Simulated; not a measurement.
# YSe: a two-dimensional strain map, part 2 of 2

The task, for YSe: map the energy over biaxial and axial strain.

DFT LDA, scalar-relativistic, plane waves, PAW.

### 9 At p = 0.050, q = -0.050

Input file input.yaml:

```yaml
crystal:
  lattice:
    - [0.0, 3.01875, 2.73125]
    - [3.01875, 0.0, 2.73125]
    - [3.01875, 3.01875, 0.0]
  atoms:
    - { symbol: "Y", position: [0.0, 0.0, 0.0] }
    - { symbol: Se, position: [0.5, 0.5, 0.5] }
basis:
  ecutwfc: 420
kpoints:
  mp_grid: { grid: [14, 14, 14] }
hamiltonian:
  xc: lda
scf:
  occupations: { method: gaussian, width: 0.15 }
output:
  forces: true
  stress: true
  eigenvalues: true
```

What it wrote:

```text
Warning: RAYON_NUM_THREADS=1 ignored (pool sized by the plan → 1); use --threads N
Engine: dft, aarch64-unknown-linux-gnu
Pseudopotentials: kind: paw
Pseudopotential: Y, paw, valence charge 11, recommended cutoff 420 eV (normal), Y.paw
Pseudopotential: Se, paw, valence charge 16, recommended cutoff 420 eV (normal), Se.paw
Functional definition: SPW92
  exchange = slater_x
  correlation = pw_c
Crystal: 2 atoms, lattice volume = 49.779 Å³
Basis set: ecut = 420 eV, 977 PW (Γ)
Bands: 18, of which v1, the nominal top of the filled ones, is band 14 counted from 1 (13 counted from 0)
Symmetry: 16 space group operations
Space group: I4/mmm (ITA 139), of the structure as read, at distance tolerance 3.7e-5 Å
k-points: 244 of 2744
Non-local potential: Y, projectors of the file, l = 0: 3, l = 1: 2, l = 2: 2, l = 3: 1
Non-local potential: Se, projectors of the file, l = 0: 2, l = 1: 2, l = 2: 3, l = 3: 1
PAW form: soft (Blöchl's): semilocal exchange-correlation on the pseudo side does not see the compensation charge
PAW frozen core: Y, regenerated for the run's functional, and the local potential with it (the file was generated under x = pbe(κ = 0.804, μ = 0.2195149727645171), c = pbe(β = 0.06672455060314922))
PAW frozen core: Se, regenerated for the run's functional, and the local potential with it (the file was generated under x = pbe(κ = 0.804, μ = 0.2195149727645171), c = pbe(β = 0.06672455060314922))
PAW one-centre angular grid: Y, 590 points (default); XC on 64 Gauss nodes
PAW one-centre angular grid: Se, 590 points (default); XC on 64 Gauss nodes
Initial density: superposition of atomic densities (neutral atoms: chi_scale 0, normalization atom), corrected by the library's trained network
Initial wavefunctions: pseudopotential atomic-orbital guess
Functional: x = slater, c = lda
SCF iter   1: F=—  HF=-9132.376713 eV  |F-HF|=—  |Δ(HF+E_count)|=         —  Δρ=5.05e-3  dr2=4.03e-3  ethr=1.77e-3  ⟨swp⟩=5.5  Hψ=19667  notcnv=0
preconditioner: auto → Kerker (q_TF=auto, 2.464 Å⁻¹)  [metal: Δε(μ)=0.015 eV  Ē_g=8.547 eV  σ=0.150 eV  W_gap=0.06  n_scr=14 (ndim 8)  ℏωp=15.8 eV  f_vac=0.000  D(μ)=1.19/eV (n_scr^D=8)]
SCF iter   2: F=—  HF=-9132.374954 eV  |F-HF|=—  |Δ(HF+E_count)|=   1.76e-3  Δρ=2.77e-3  dr2=1.37e-3  ethr=1.49e-5  ⟨swp⟩=2.4  Hψ=8229  notcnv=0
SCF iter   3: F=—  HF=-9132.374736 eV  |F-HF|=—  |Δ(HF+E_count)|=   2.17e-4  Δρ=3.89e-4  dr2=5.75e-5  ethr=5.08e-6  ⟨swp⟩=3.0  Hψ=7169  notcnv=0
SCF iter   4: F=—  HF=-9132.374731 eV  |F-HF|=—  |Δ(HF+E_count)|=   4.98e-6  Δρ=9.88e-5  dr2=7.27e-6  ethr=2.13e-7  ⟨swp⟩=2.0  Hψ=7009  notcnv=0
SCF iter   5: F=—  HF=-9132.374729 eV  |F-HF|=—  |Δ(HF+E_count)|=   2.31e-6  Δρ=3.66e-5  dr2=8.71e-7  ethr=2.69e-8  ⟨swp⟩=2.0  Hψ=7681  notcnv=0
SCF iter   6: F=—  HF=-9132.374728 eV  |F-HF|=—  |Δ(HF+E_count)|=   8.19e-7  Δρ=1.56e-5  dr2=1.77e-7  ethr=3.23e-9  ⟨swp⟩=2.0  Hψ=7667  notcnv=0
SCF iter   7: F=-9132.374728 eV  HF=-9132.374728 eV  |F-HF|=2.16e-9  |Δ(HF+E_count)|=   4.02e-8  Δρ=3.44e-6  dr2=8.80e-9  ethr=3.70e-10  ⟨swp⟩=4.6  Hψ=13864  notcnv=0
SCF 1 converged in 7 iterations: F = -9132.374728 eV  dr2 = 8.80e-9
SCF converged after 7 iterations
Free energy (F): -9132.374728 eV
Harris-Foulkes:  -9132.374728 eV  (|F-HF|=2.16e-9)
Internal energy: -9132.361344 eV  (E = F + TS)
E sigma→0 (E₀):  -9132.368036 eV
Entropy (-TS):   -0.013384 eV (-6.692 meV/atom)
Fermi energy:    11.765557 eV
--- Per-component energies (eV) ---
  E_band       = -461.152965
  E_kinetic    = 426.992874
  E_local      = -2993.854466  (includes V_loc(G=0)·N_el)
  E_nonlocal   = -535.805537
  E_hartree    = 1391.762044
  E_xc         = -276.997455
  E_vxc        = -299.297201  (∫ρ·V_xc dr)
  E_paw        = -4551.203381  (= ΣΔE_a)
  E_vpaw       = 157.290303  (= ΣTr[D̂ρ^β])
  E_aug_tail   = -0.000615  (compensation charges beyond the density's cutoff)
  E_ewald      = -2595.801757
  E_core_change = 2.546948  (= ΣΔE_core)
  E_smearing   = -0.013384  (= −TS)
  E_closure    = 0.000000  (closes the sum)
  Σ components = -9132.374728   (vs F -9132.374728, Δ=0.00e0)
--- Forces (eV/Å), atoms counted from 1 ---
  atom   1  Y     -0.00000000     0.00000000     0.00000000
  atom   2  Se     0.00000000     0.00000000     0.00000000
  max |Σ_I F_I| component: 1.10e-29 eV/Å
--- Stress (GPa, compression-positive) ---
      -10.677008       0.000000       0.000000
        0.000000     -10.677008       0.000000
        0.000000       0.000000       5.107821
  P = ⅓ Tr σ = -5.4154 GPa (-54.154 kbar)
--- Band table (eV; the first three rows and the last of 244) ---
  k-point 0: bands = ["-37.3608", "-37.3530", "-37.3348", "-37.3289", "-37.3289", "-31.8604", "-11.8855", "-11.8631", "-11.8631", "-3.2502", "8.7233", "8.7233", "8.9263", "11.3542", "11.3542", "11.3746", "12.0597", "12.1281"]
  k-point 1: bands = ["-37.3608", "-37.3530", "-37.3348", "-37.3289", "-37.3289", "-31.8597", "-11.8930", "-11.8679", "-11.8647", "-3.2070", "8.4095", "8.5734", "8.7260", "11.4251", "11.4706", "11.6933", "12.1870", "12.2605"]
  k-point 2: bands = ["-37.3608", "-37.3530", "-37.3348", "-37.3289", "-37.3289", "-31.8580", "-11.9231", "-11.8720", "-11.8691", "-3.0842", "7.6946", "8.2306", "8.3311", "11.5765", "11.7529", "12.1621", "12.6001", "12.8157"]
  k-point 243: bands = ["-37.3606", "-37.3531", "-37.3355", "-37.3286", "-37.3286", "-31.8391", "-12.0570", "-11.9512", "-11.9512", "-2.6695", "6.8158", "7.6988", "7.6988", "9.7698", "13.5382", "13.8231", "14.5723", "14.5723"]
```

Wall time 7.6 s (1 thread of an Arm CPU, shared host); peak memory 0.44 GiB.

### 10 p = 0.050, q = 0.000

input.yaml: that of step 9 with these lines changed.

```diff
@@ -2,4 +2,4 @@
   lattice:
-    - [0.0, 3.01875, 2.73125]
-    - [3.01875, 0.0, 2.73125]
+    - [0.0, 3.01875, 2.875]
+    - [3.01875, 0.0, 2.875]
     - [3.01875, 3.01875, 0.0]
```

What it wrote:

```text
[... 32 lines left out ...]
SCF 1 converged in 7 iterations: F = -9132.354373 eV  dr2 = 7.01e-9
SCF converged after 7 iterations
Free energy (F): -9132.354373 eV
Harris-Foulkes:  -9132.354373 eV  (|F-HF|=1.18e-9)
Internal energy: -9132.339810 eV  (E = F + TS)
E sigma→0 (E₀):  -9132.347091 eV
Entropy (-TS):   -0.014563 eV (-7.281 meV/atom)
Fermi energy:    11.106509 eV
--- Per-component energies (eV) ---
  E_band       = -479.438625
  E_kinetic    = 424.393361
  E_local      = -3049.360783  (includes V_loc(G=0)·N_el)
  E_nonlocal   = -535.770778
  E_hartree    = 1411.065785
  E_xc         = -275.860087
  E_vxc        = -297.827184  (∫ρ·V_xc dr)
  E_paw        = -4551.315141  (= ΣΔE_a)
  E_vpaw       = 156.997512  (= ΣTr[D̂ρ^β])
  E_aug_tail   = -0.000600  (compensation charges beyond the density's cutoff)
  E_ewald      = -2558.038514
  E_core_change = 2.546948  (= ΣΔE_core)
  E_smearing   = -0.014563  (= −TS)
  E_closure    = 0.000000  (closes the sum)
  Σ components = -9132.354373   (vs F -9132.354373, Δ=0.00e0)
--- Forces (eV/Å), atoms counted from 1 ---
  atom   1  Y      0.00000000     0.00000000     0.00000000
  atom   2  Se     0.00000000    -0.00000000    -0.00000000
  max |Σ_I F_I| component: 3.00e-29 eV/Å
--- Stress (GPa, compression-positive) ---
      -11.425625       0.000000      -0.000000
        0.000000     -11.425625      -0.000000
       -0.000000      -0.000000      -6.345819
  P = ⅓ Tr σ = -9.7324 GPa (-97.324 kbar)
--- Band table (eV; the first three rows and the last of 244) ---
  k-point 0: bands = ["-38.0037", "-37.9959", "-37.9906", "-37.9842", "-37.9842", "-32.7216", "-12.7100", "-12.7100", "-12.7034", "-3.7291", "8.0862", "8.0862", "8.1410", "10.8319", "10.8319", "10.8838", "11.1873", "11.4952"]
  k-point 1: bands = ["-38.0037", "-37.9959", "-37.9906", "-37.9842", "-37.9842", "-32.7211", "-12.7175", "-12.7110", "-12.7054", "-3.6933", "7.7656", "7.9542", "7.9901", "10.8830", "10.9272", "11.1512", "11.3121", "11.6861"]
  k-point 2: bands = ["-38.0037", "-37.9959", "-37.9906", "-37.9842", "-37.9842", "-32.7198", "-12.7427", "-12.7136", "-12.7068", "-3.5916", "7.0665", "7.6449", "7.6693", "10.9775", "11.1684", "11.3651", "12.0118", "12.2091"]
  k-point 243: bands = ["-38.0036", "-37.9960", "-37.9910", "-37.9840", "-37.9840", "-32.7072", "-12.8388", "-12.7714", "-12.7714", "-3.2088", "5.9943", "7.1870", "7.1870", "9.2508", "12.6373", "12.8616", "13.7796", "13.7796"]
```

Run time: 7.8 s. Hardware: 1 thread of an Arm CPU, shared host; peak memory 0.45 GiB.

### 11 The scan collected

Energy above the undisturbed cell in meV/atom; points alike by symmetry are filled in, and a dash was not computed:

```
 p \ q  -0.050  -0.025  0.000  0.025  0.050
-0.050    46.6       –   23.8      –   68.5
-0.025       –       –      –      –      –
 0.000     7.7       –    0.0      –   61.5
 0.025       –       –      –      –      –
 0.050   120.2       –  130.4      –      –
```

Pressure in GPa:

```csv
p \ q,-0.050,-0.025,0.000,0.025,0.050
-0.050,11.2,–,5.5,–,2.2
-0.025,–,–,–,–,–
0.000,0.2,–,-4.7,–,-7.3
0.025,–,–,–,–,–
0.050,-5.4,–,-9.7,–,–
```

### 12 Outcome

The summary covers parts 1 to 2.

```
                         quantity                                      value
                    highest point  130.4 meV/atom at (p, q) = (0.050, 0.000)
lowest point away from the origin            7.7 meV/atom at (0.000, -0.050)
```

**Reading.** The undisturbed cell is the lowest computed point. The final runs have no spin polarisation, so no magnetic state was tried and one may lie lower.
